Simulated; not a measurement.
# NaWO3: one atom moved over a plane

The task, for NaWO3: map the energy of atom 2 (W) over a plane.

Method: DFT PBEsol, scalar-relativistic, plane waves, PAW.

## 1. The starting structure

It takes space group Pm-3m (No. 221, cubic). The conventional cell has a = 3.850 Å, b = 3.850 Å, c = 3.850 Å, α = 90.00°, β = 90.00°, γ = 90.00°. Na (site symmetry m-3m) has 12 O at 2.72 Å in its first shell of neighbours. Around W (site symmetry m-3m) lie 6 O at 1.93 Å. Around O (site symmetry 4/mmm) lie 2 W at 1.93 Å and 4 Na at 2.72 Å.

Structure file:

```cif
data_structure
_symmetry_space_group_name_H-M 'Pm-3m'
_symmetry_Int_Tables_number 221
_cell_length_a 3.8500
_cell_length_b 3.8500
_cell_length_c 3.8500
_cell_angle_alpha 90.000
_cell_angle_beta 90.000
_cell_angle_gamma 90.000
_cell_volume 57.07
loop_
_atom_site_label
_atom_site_type_symbol
_atom_site_symmetry_multiplicity
_atom_site_Wyckoff_symbol
_atom_site_fract_x
_atom_site_fract_y
_atom_site_fract_z
_atom_site_occupancy
Na1 Na 1 a 0.00000 0.00000 0.00000 1
W1 W 1 b 0.50000 0.50000 0.50000 1
O1 O 3 c 0.50000 0.50000 0.00000 1
```

No relaxation comes first: the listed cell is the starting point.

## 2. The reference cell

The reference gives a free energy of -13418.2061 eV, pressure 4.50 GPa, largest force 0.000 eV/Å and gap on the mesh none (metal). It was computed beforehand with the settings of the runs below.

## 3. Setting up one atom moved over a plane

Atom 2 (W) is moved by p along (1.000, 0.000, 0.000) and q along (0.000, 0.000, 1.000) (Å), all else fixed; its images in the other cells move with it. Points alike by symmetry are run once.

## 4. At p = -0.600, q = -0.600

File input.yaml:

```yaml
crystal:
  lattice:
    - [3.85, 0.0, 0.0]
    - [0.0, 3.85, 0.0]
    - [0.0, 0.0, 3.85]
  atoms:
    - { symbol: Na, position: [0.0, 0.0, 0.0] }
    - { symbol: W, position: [0.3441558442, 0.5, 0.3441558442] }
    - { symbol: O, position: [0.5, 0.5, 0.0] }
    - { symbol: O, position: [0.0, 0.5, 0.5] }
    - { symbol: O, position: [0.5, 0.0, 0.5] }
basis:
  ecutwfc: 420
kpoints:
  mp_grid: { grid: [12, 12, 12] }
hamiltonian:
  xc: pbesol
scf:
  occupations: { method: gaussian, width: 0.15 }
output:
  forces: true
  stress: true
  eigenvalues: true
```

On the command line:

```sh
$ dft run input.yaml --threads 1 --pin off --max-ram 2560MiB --backend cpu --events-out ev --progress --plain --runs-dir out
```

Log, cut to the lines that bear on the results:

```text
Warning: RAYON_NUM_THREADS=1 ignored (pool sized by the plan → 1); use --threads N
[...]
Pseudopotentials: kind: paw
Pseudopotential: Na, paw, valence charge 9, recommended cutoff 420 eV (normal), Na.paw
Pseudopotential: W, paw, valence charge 14, recommended cutoff 420 eV (normal), W.paw
Pseudopotential: O, paw, valence charge 6, recommended cutoff 420 eV (normal), O.paw
Functional definition: PBEsol
[...]
Crystal: 5 atoms, lattice volume = 57.067 Å³
Basis set: ecut = 420 eV, 1141 PW (Γ), exchange–correlation on 54×54×54 points (8 copies of the dense FFT grid, shifted against one another)
Bands: 26, of which v1, the nominal top of the filled ones, is band 21 counted from 1 (20 counted from 0)
Symmetry: 4 space group operations
Space group: Amm2 (ITA 38), of the structure as read, at distance tolerance 3.9e-5 Å
k-points: 301 of 1728 (time reversal used)
[...]
SCF iter   1: F=—  HF=-13405.547168 eV  |F-HF|=—  |Δ(HF+E_count)|=         —  Δρ=2.89e-2  dr2=3.48e-1  ethr=1.77e-3  ⟨swp⟩=6.0  Hψ=34007  notcnv=0
[...]
SCF iter   8: F=-13405.455575 eV  HF=-13405.455575 eV  |F-HF|=3.69e-8  |Δ(HF+E_count)|=   1.27e-7  Δρ=1.30e-5  dr2=8.59e-8  ethr=2.44e-10  ⟨swp⟩=5.6  Hψ=34613  notcnv=0
[...]
SCF converged after 8 iterations
Free energy (F): -13405.455575 eV
[...]
E sigma→0 (E₀):  -13405.445664 eV
Entropy (-TS):   -0.019821 eV (-3.964 meV/atom)
Fermi energy:    12.261217 eV
[...]
--- Forces (eV/Å), atoms counted from 1 ---
  atom   1  Na    -1.55234301     0.00000000    -1.55234301
  atom   2  W     25.45682330     0.00000000    25.45682330
  atom   3  O     10.96227337     0.00000000   -33.35932859
  atom   4  O    -33.35932859     0.00000000    10.96227337
  atom   5  O     -1.50724329     0.00000000    -1.50724329
[...]
--- Stress (GPa, compression-positive) ---
      144.633748       0.000000     -97.022891
        0.000000       2.442029       0.000000
      -97.022891       0.000000     144.633748
  P = ⅓ Tr σ = 97.2365 GPa (972.365 kbar)
--- Band table (eV; the first three rows and the last of 301) ---
  k-point 0: bands = ["-63.8241", "-41.3850", "-31.5224", "-28.3491", "-27.8105", "-13.5593", "-13.4784", "-13.4118", "-10.7411", "-7.3403", "-6.7910", "2.2044", "2.2730", "2.8496", "4.9208", "5.7724", "5.7751", "6.5535", "7.9266", "8.9048", "11.8633", "13.5068", "14.0744", "15.2075", [...]
[...]
```

Wall time 25 s (1 thread of Intel Xeon 6975P-C (Granite Rapids), shared host); peak memory 0.71 GiB.

## 5. p = -0.600, q = 0.000

Edit input.yaml of step 4 so:

```diff
@@ -7,3 +7,3 @@
     - { symbol: Na, position: [0.0, 0.0, 0.0] }
-    - { symbol: W, position: [0.3441558442, 0.5, 0.3441558442] }
+    - { symbol: W, position: [0.3441558442, 0.5, 0.5] }
     - { symbol: O, position: [0.5, 0.5, 0.0] }
@@ -23 +23,5 @@
   eigenvalues: true
+  write_density: true
+  write_potential: true
+  elf: true
+  volumetric_format: npy
```

On the command line:

```sh
$ dft run input.yaml --threads 1 --pin off --max-ram 2560MiB --backend cpu --events-out ev --progress --plain --runs-dir out
```

Log, cut to the lines that bear on the results:

```text
[...]
SCF converged after 8 iterations
Free energy (F): -13407.811658 eV
[...]
E sigma→0 (E₀):  -13407.801960 eV
Entropy (-TS):   -0.019396 eV (-3.879 meV/atom)
Fermi energy:    12.605697 eV
[...]
--- Forces (eV/Å), atoms counted from 1 ---
  atom   1  Na    -0.75603689    -0.00000000     0.00000000
  atom   2  W     61.81622512     0.00000000     0.00000000
  atom   3  O     -1.20499533     0.00000000     0.00000000
  atom   4  O    -58.65015527    -0.00000000     0.00000000
  atom   5  O     -1.20499533     0.00000000     0.00000000
[...]
--- Stress (GPa, compression-positive) ---
      218.530188       0.000000       0.000000
        0.000000       7.283500       0.000000
        0.000000       0.000000       7.283500
  P = ⅓ Tr σ = 77.6991 GPa (776.991 kbar)
--- Band table (eV; the first three rows and the last of 196) ---
  k-point 0: bands = ["-64.3083", "-41.1839", "-32.5589", "-27.9888", "-27.9888", "-13.3169", "-13.3169", "-13.1835", "-9.7556", "-7.7539", "-7.2689", "1.0168", "1.0168", "4.3334", "5.8720", "5.8720", "6.5358", "7.2621", "8.5782", "8.5782", "10.6823", "12.5848", "14.9690", "15.9081", [...]
[...]
```

It took 20 s on 1 thread of Intel Xeon 6975P-C (Granite Rapids), shared host; peak memory 0.59 GiB.

Density in a lattice plane of the grid's cell (edges 3.85 and 3.85 Å, at 0.500 of the third edge), which holds W and O.

Ten even steps from ' ' (0.03 e/Å³) to '@' (8.47 e/Å³):
```
                ..--++######++--..              
                ..::--==++==--::..              
                  ....::::::....                
                    ........                    
                                                
            ....::::....                        
::::::....::--======--::..                  ..::
++++==------++******++==--..            ..::--==
%%%%##++==++****++++**++==::..          ..--++##
@@@@%%**++++**++====++**++::..          ::==**%%
%%%%##++==++****++++**++==::..          ..--++##
++++==------++******++==--..            ..::--==
::::::....::--======--::..                  ..::
            ....::::....                        
                                                
                    ........                    
                  ....::::::....                
                ..::--==++==--::..              
                ..--++######++--..              
                ..--**%%%%%%**--..              
```
Columns run along the first of these edges and rows up along the second, over one cell in 24 and 20 even steps from the bottom left corner. Atoms in the plane (fractional): W at (0.34, 0.50), O at (0.50, 0.00), O at (0.00, 0.50).

ELF in the same plane.

Ten even steps from '0' (0.02) to '9' (0.87):
```
000135788875468999752000
000123678988889998631000
000011356899999886310000
221100112456777653100012
654210111122333321001245
886411345432111000014688
998533678766431000147999
888655776678864100279998
457755531248996311489986
246765410038997311489985
457755531248996311489986
888655776678864100279998
998533678766431000147999
886411345432111000014688
654210111122333321001245
221100112456777653100012
000011356899999886310000
000123678988889998631000
000135788875468999752000
000135788863247999863100
```
Columns run along the first of these edges and rows up along the second, over one cell in 24 and 20 even steps from the bottom left corner. Atoms in the plane (fractional): W at (0.34, 0.50), O at (0.50, 0.00), O at (0.00, 0.50).

Both are smooth fields of the valence electrons: close to the nuclei they are not physical.

Outside the cores ELF peaks at 0.87 beside O, off the lines to its neighbours, 0.6 Å from O; 0.85 in the shell around O, 0.6 Å from O.

## 6. Point p = -0.600, q = -0.300

Edit input.yaml of step 5 so:

```diff
@@ -7,3 +7,3 @@
     - { symbol: Na, position: [0.0, 0.0, 0.0] }
-    - { symbol: W, position: [0.3441558442, 0.5, 0.5] }
+    - { symbol: W, position: [0.3441558442, 0.5, 0.4220779221] }
     - { symbol: O, position: [0.5, 0.5, 0.0] }
@@ -23,5 +23 @@
   eigenvalues: true
-  write_density: true
-  write_potential: true
-  elf: true
-  volumetric_format: npy
```

On the command line:

```sh
$ dft run input.yaml --threads 1 --pin off --max-ram 2560MiB --backend cpu --events-out ev --progress --plain --runs-dir out
```

Log, cut to the lines that bear on the results:

```text
Warning: RAYON_NUM_THREADS=1 ignored (pool sized by the plan → 1); use --threads N
[...]
Pseudopotentials: kind: paw
Pseudopotential: Na, paw, valence charge 9, recommended cutoff 420 eV (normal), Na.paw
Pseudopotential: W, paw, valence charge 14, recommended cutoff 420 eV (normal), W.paw
Pseudopotential: O, paw, valence charge 6, recommended cutoff 420 eV (normal), O.paw
Functional definition: PBEsol
[...]
Crystal: 5 atoms, lattice volume = 57.067 Å³
Basis set: ecut = 420 eV, 1141 PW (Γ), exchange–correlation on 54×54×54 points (8 copies of the dense FFT grid, shifted against one another)
Bands: 26, of which v1, the nominal top of the filled ones, is band 21 counted from 1 (20 counted from 0)
Symmetry: 2 space group operations
Space group: Pm (ITA 6), of the structure as read, at distance tolerance 3.9e-5 Å
k-points: 518 of 1728 (time reversal used)
[...]
SCF iter   1: F=—  HF=-13408.134251 eV  |F-HF|=—  |Δ(HF+E_count)|=         —  Δρ=2.63e-2  dr2=2.91e-1  ethr=1.77e-3  ⟨swp⟩=5.7  Hψ=58630  notcnv=0
[...]
SCF iter   9: F=-13408.079683 eV  HF=-13408.079683 eV  |F-HF|=5.11e-8  |Δ(HF+E_count)|=   1.14e-7  Δρ=1.34e-5  dr2=8.28e-8  ethr=2.44e-10  ⟨swp⟩=8.2  Hψ=60712  notcnv=0
[...]
SCF converged after 9 iterations
Free energy (F): -13408.079683 eV
[...]
E sigma→0 (E₀):  -13408.063767 eV
Entropy (-TS):   -0.031832 eV (-6.366 meV/atom)
Fermi energy:    12.549559 eV
[...]
--- Forces (eV/Å), atoms counted from 1 ---
  atom   1  Na    -0.93657312     0.00000000    -0.78918369
  atom   2  W     50.99215957     0.00000000    -0.34644075
  atom   3  O      0.36008088     0.00000000    -8.01734579
  atom   4  O    -49.37810291     0.00000000     9.69006563
  atom   5  O     -1.03772196     0.00000000    -0.53709311
[...]
--- Stress (GPa, compression-positive) ---
      185.924263       0.000000     -48.456343
        0.000000       8.913176       0.000000
      -48.456346       0.000000      42.046209
  P = ⅓ Tr σ = 78.9612 GPa (789.612 kbar)
--- Band table (eV; the first three rows and the last of 518) ---
[... band rows left out ...]
[...]
```

Run time: 47 s. Hardware: 1 thread of Intel Xeon 6975P-C (Granite Rapids), shared host; peak memory 0.92 GiB.

## 7. At p = -0.300, q = 0.000

Edit input.yaml of step 6 so:

```diff
@@ -7,3 +7,3 @@
     - { symbol: Na, position: [0.0, 0.0, 0.0] }
-    - { symbol: W, position: [0.3441558442, 0.5, 0.4220779221] }
+    - { symbol: W, position: [0.4220779221, 0.5, 0.5] }
     - { symbol: O, position: [0.5, 0.5, 0.0] }
@@ -23 +23,5 @@
   eigenvalues: true
+  write_density: true
+  write_potential: true
+  elf: true
+  volumetric_format: npy
```

On the command line:

```sh
$ dft run input.yaml --threads 1 --pin off --max-ram 2560MiB --backend cpu --events-out ev --progress --plain --runs-dir out
```

Log:

```text
[... 36 lines left out ...]
SCF 1 converged in 7 iterations: F = -13416.690254 eV  dr2 = 4.04e-9
SCF converged after 7 iterations
Free energy (F): -13416.690254 eV
Harris-Foulkes:  -13416.690254 eV  (|F-HF|=3.86e-9)
Internal energy: -13416.671646 eV  (E = F + TS)
E sigma→0 (E₀):  -13416.680950 eV
Entropy (-TS):   -0.018607 eV (-3.721 meV/atom)
Fermi energy:    12.322093 eV
--- Per-component energies (eV) ---
  E_band       = -404.198856
  E_kinetic    = 1103.924203
  E_local      = -3140.400265  (includes V_loc(G=0)·N_el)
  E_nonlocal   = 264.607615
  E_hartree    = 1105.993593
  E_xc         = -523.095257
  E_vxc        = -569.816328  (∫ρ·V_xc dr)
  E_paw        = -9147.881075  (= ΣΔE_a)
  E_vpaw       = -274.508475  (= ΣTr[D̂ρ^β])
  E_aug_tail   = 0.007269  (compensation charges beyond the density's cutoff)
  E_ewald      = -3080.210079
  E_core_change = 0.382350  (= ΣΔE_core)
  E_smearing   = -0.018607  (= −TS)
  E_closure    = -0.000000  (closes the sum)
  Σ components = -13416.690254   (vs F -13416.690254, Δ=0.00e0)
--- Forces (eV/Å), atoms counted from 1 ---
  atom   1  Na    -0.43185180    -0.00000000     0.00000000
  atom   2  W     11.64990903     0.00000000     0.00000000
  atom   3  O     -0.72771169     0.00000000     0.00000000
  atom   4  O     -9.76263253     0.00000000     0.00000000
  atom   5  O     -0.72771169     0.00000000     0.00000000
  max |Σ_I F_I| component: 1.33e-6 eV/Å
--- Stress (GPa, compression-positive) ---
       44.790647       0.000000       0.000000
        0.000000       6.357124       0.000000
        0.000000       0.000000       6.357124
  P = ⅓ Tr σ = 19.1683 GPa (191.683 kbar)
--- Band table (eV; the first three rows and the last of 196) ---
  k-point 0: bands = ["-64.2633", "-41.0240", "-29.4414", "-28.4900", "-28.4900", "-13.1222", "-13.1222", "-13.0765", "-9.8902", "-8.6496", "-8.2026", "4.9813", "4.9813", "5.5970", "5.6632", "5.6632", "6.5774", "7.3072", "7.8361", "7.8361", "10.2629", "12.2419", "12.2419", "13.3922", "15.3436", "16.3079"]
  k-point 1: bands = ["-64.2633", "-41.0239", "-29.4411", "-28.4951", "-28.4898", "-13.1252", "-13.1221", "-13.0763", "-9.8735", "-8.6196", "-8.1745", "4.9234", "4.9826", "5.3797", "5.6193", "5.6639", "6.6529", "7.3121", "7.6284", "7.7845", "10.5450", "12.0798", "12.2496", "13.5469", "15.5993", "16.3589"]
  k-point 2: bands = ["-64.2632", "-41.0239", "-29.4406", "-28.5089", "-28.4891", "-13.1334", "-13.1218", "-13.0759", "-9.8313", "-8.5496", "-8.0771", "4.7215", "4.8534", "4.9864", "5.6491", "5.6650", "6.7368", "7.1996", "7.2755", "7.5634", "11.1813", "12.0059", "12.2721", "13.9087", "15.9437", "16.5934"]
  k-point 195: bands = ["-64.2622", "-41.0226", "-29.5082", "-28.5567", "-28.5567", "-13.1376", "-13.1376", "-13.0905", "-8.3545", "-7.3064", "-7.3064", "1.9545", "2.8389", "2.8389", "2.9355", "3.0140", "3.7208", "8.0658", "8.0658", "8.9243", "13.9458", "14.7060", "14.7060", "17.0438", "18.4381", "20.0159"]
```

Run time: 20 s. Hardware: 1 thread of Intel Xeon 6975P-C (Granite Rapids), shared host; peak memory 0.58 GiB.

Density in a lattice plane of the grid's cell (edges 3.85 and 3.85 Å, at 0.500 of the third edge), which holds W and O.

Values in e/Å³, 12 rows by 12 columns:
```
0.04 0.05 0.11 0.31 1.21 3.62 5.41 3.59 1.14 0.27 0.09 0.04
0.09 0.10 0.14 0.26 0.66 1.41 1.95 1.29 0.53 0.18 0.09 0.08
0.33 0.31 0.27 0.32 0.61 0.92 0.90 0.56 0.28 0.15 0.17 0.25
1.66 1.26 0.78 0.97 2.36 3.22 2.58 1.11 0.35 0.24 0.49 1.10
5.39 3.89 1.85 2.32 4.71 5.15 5.03 2.67 0.67 0.41 1.21 3.58
7.78 5.96 2.68 3.12 4.99 3.82 5.31 3.62 0.93 0.52 1.83 5.57
5.39 3.89 1.85 2.32 4.71 5.15 5.03 2.67 0.67 0.41 1.21 3.58
1.66 1.26 0.78 0.97 2.36 3.22 2.58 1.11 0.35 0.24 0.49 1.10
0.33 0.31 0.27 0.32 0.61 0.92 0.90 0.56 0.28 0.15 0.17 0.25
0.09 0.10 0.14 0.26 0.66 1.41 1.95 1.29 0.53 0.18 0.09 0.08
0.04 0.05 0.11 0.31 1.21 3.62 5.41 3.59 1.14 0.27 0.09 0.04
0.02 0.04 0.11 0.36 1.69 5.35 7.64 5.44 1.67 0.34 0.10 0.04
```
Columns run along the first of these edges and rows up along the second, over one cell in 12 and 12 even steps from the bottom left corner. Atoms in the plane (fractional): W at (0.42, 0.50), O at (0.50, 0.00), O at (0.00, 0.50).

ELF in the same plane.

Ten even steps from '0' (0.01) to '9' (0.84):
```
000024789986468999742000
000013579998889998631000
100011357899999986310000
332111123456676653100123
765421111122222221002356
998642124554432110125789
999853367888764211157999
889863478766887521269999
468864576312688631379986
247874564100489731389985
468864576312688631379986
889863478766887521269999
999853367888764211157999
998642124554432110125789
765421111122222221002356
332111123456676653100123
100011357899999986310000
000013579998889998631000
000024789986468999742000
000125789874247999852100
```
Columns run along the first of these edges and rows up along the second, over one cell in 24 and 20 even steps from the bottom left corner. Atoms in the plane (fractional): W at (0.42, 0.50), O at (0.50, 0.00), O at (0.00, 0.50).

Both are smooth fields of the valence electrons: close to the nuclei they are not physical.

Outside the cores ELF peaks at 0.87 in the shell around O, 0.6 Å from O.

## 8. p = -0.300, q = -0.300

Edit input.yaml of step 7 so:

```diff
@@ -7,3 +7,3 @@
     - { symbol: Na, position: [0.0, 0.0, 0.0] }
-    - { symbol: W, position: [0.4220779221, 0.5, 0.5] }
+    - { symbol: W, position: [0.4220779221, 0.5, 0.4220779221] }
     - { symbol: O, position: [0.5, 0.5, 0.0] }
@@ -23,5 +23 @@
   eigenvalues: true
-  write_density: true
-  write_potential: true
-  elf: true
-  volumetric_format: npy
```

On the command line:

```sh
$ dft run input.yaml --threads 1 --pin off --max-ram 2560MiB --backend cpu --events-out ev --progress --plain --runs-dir out
```

Log, cut to the lines that bear on the results:

```text
Warning: RAYON_NUM_THREADS=1 ignored (pool sized by the plan → 1); use --threads N
[...]
Pseudopotentials: kind: paw
Pseudopotential: Na, paw, valence charge 9, recommended cutoff 420 eV (normal), Na.paw
Pseudopotential: W, paw, valence charge 14, recommended cutoff 420 eV (normal), W.paw
Pseudopotential: O, paw, valence charge 6, recommended cutoff 420 eV (normal), O.paw
Functional definition: PBEsol
[...]
Crystal: 5 atoms, lattice volume = 57.067 Å³
Basis set: ecut = 420 eV, 1141 PW (Γ), exchange–correlation on 54×54×54 points (8 copies of the dense FFT grid, shifted against one another)
Bands: 26, of which v1, the nominal top of the filled ones, is band 21 counted from 1 (20 counted from 0)
Symmetry: 4 space group operations
Space group: Amm2 (ITA 38), of the structure as read, at distance tolerance 3.9e-5 Å
k-points: 301 of 1728 (time reversal used)
[...]
SCF iter   1: F=—  HF=-13415.540055 eV  |F-HF|=—  |Δ(HF+E_count)|=         —  Δρ=1.63e-2  dr2=1.22e-1  ethr=1.77e-3  ⟨swp⟩=5.1  Hψ=34927  notcnv=0
[...]
SCF iter   7: F=-13415.506688 eV  HF=-13415.506688 eV  |F-HF|=2.79e-9  |Δ(HF+E_count)|=   1.09e-7  Δρ=8.63e-6  dr2=1.81e-8  ethr=2.44e-10  ⟨swp⟩=8.6  Hψ=36320  notcnv=0
[...]
SCF converged after 7 iterations
Free energy (F): -13415.506688 eV
[...]
E sigma→0 (E₀):  -13415.497021 eV
Entropy (-TS):   -0.019334 eV (-3.867 meV/atom)
Fermi energy:    12.782174 eV
[...]
--- Forces (eV/Å), atoms counted from 1 ---
  atom   1  Na    -0.51042050     0.00000000    -0.51042050
  atom   2  W      9.64420256     0.00000000     9.64420256
  atom   3  O      0.75438607     0.00000000    -9.06367802
  atom   4  O     -9.06367802     0.00000000     0.75438607
  atom   5  O     -0.82447422     0.00000000    -0.82447422
[...]
--- Stress (GPa, compression-positive) ---
       41.136865       0.000000     -12.864240
        0.000000      10.965243       0.000000
      -12.864240       0.000000      41.136865
  P = ⅓ Tr σ = 31.0797 GPa (310.797 kbar)
--- Band table (eV; the first three rows and the last of 301) ---
[... band rows left out ...]
[...]
```

Run time: 25 s. Hardware: 1 thread of Intel Xeon 6975P-C (Granite Rapids), shared host; peak memory 0.69 GiB.

## 9. Results of the scan

Energy above the undisturbed cell in eV/cell; points alike by symmetry are filled in, and a dash was not computed:

| p \ q | -0.600 | -0.300 | 0.000 | 0.300 | 0.600 |
| --- | --- | --- | --- | --- | --- |
| -0.600 | 12.751 | 10.126 | 10.394 | 10.126 | 12.751 |
| -0.300 | 10.126 | 2.699 | 1.516 | 2.699 | 10.126 |
| 0.000 | 10.394 | 1.516 | 0.000 | 1.516 | 10.394 |
| 0.300 | 10.126 | 2.699 | 1.516 | 2.699 | 10.126 |
| 0.600 | 12.751 | 10.126 | 10.394 | 10.126 | 12.751 |

Pressure in GPa:

| p \ q | -0.600 | -0.300 | 0.000 | 0.300 | 0.600 |
| --- | --- | --- | --- | --- | --- |
| -0.600 | 97.2 | 79.0 | 77.7 | 79.0 | 97.2 |
| -0.300 | 79.0 | 31.1 | 19.2 | 31.1 | 79.0 |
| 0.000 | 77.7 | 19.2 | 4.5 | 19.2 | 77.7 |
| 0.300 | 79.0 | 31.1 | 19.2 | 31.1 | 79.0 |
| 0.600 | 97.2 | 79.0 | 77.7 | 79.0 | 97.2 |

## 10. Summary of results

```
                         quantity                                        value
                    highest point  12.751 eV/cell at (p, q) = (-0.600, -0.600)
lowest point away from the origin             1.516 eV/cell at (-0.300, 0.000)
```

What this shows: No computed point lies below the origin. Spin-orbit coupling is left out for W. The final runs have no spin polarisation, so a magnetic state may lie lower. Where forces pass 15 eV/Å atoms stand far too close, the PAW spheres overlap strongly and those numbers are rough.
